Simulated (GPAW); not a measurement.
Crystal: HfB.

```
Hf B
1.0
     0.00000    2.31000    2.31000
     2.31000    0.00000    2.31000
     2.31000    2.31000    0.00000
Hf B
1 1
Direct
  0.50000 0.50000 0.50000
  0.00000 0.00000 0.00000
```

* Program: GPAW 26.7.0
* Task: relaxation of cell and atoms
* Functional: PBEsol
* Dispersion: D3(BJ)+ATM
* Potentials or basis: PAW data sets generated in the run's folder for this functional
* Cutoff: 800 eV
* Basis: pw
* k mesh: 10 × 10 × 10
* Occupations: fermi-dirac, width 0.05 eV
* Spin: no spin polarisation

At the start: pressure 21.1 GPa; volume 12.33 Å³/atom.

Q: How do energy, volume and symmetry change on relaxing?

A: Over 4 steps the energy falls by 74.1 meV/atom and the volume is 13.53 Å³/atom (+9.8 %); space group Fm-3m (No. 225, to 0.05 Å).

The path:
```csv
step,energy change (eV),largest force (eV/Å),pressure (GPa),volume (Å³)
1,0.0000,0.0000,21.15,24.65
2,-0.0909,0.0000,12.41,25.53
3,-0.1477,0.0000,0.92,26.94
4,-0.1481,0.0000,0.05,27.07
```

Final structure:
```
Hf B
1.0
     0.00000    2.38306    2.38306
     2.38306    0.00000    2.38306
     2.38306    2.38306    0.00000
Hf B
1 1
Cartesian
  2.3831 2.3831 2.3831
  0.0000 0.0000 0.0000
```

Caveat: the real-space grid changes only in steps as the cell moves; pairwise dispersion overbinds metals, which lowers pressure and volume.

Cost: the GPAW run behind this (2 atoms in its input) took 72 s of wall time on one thread of Arm Neoverse V2. The host was shared, so the time is rough.
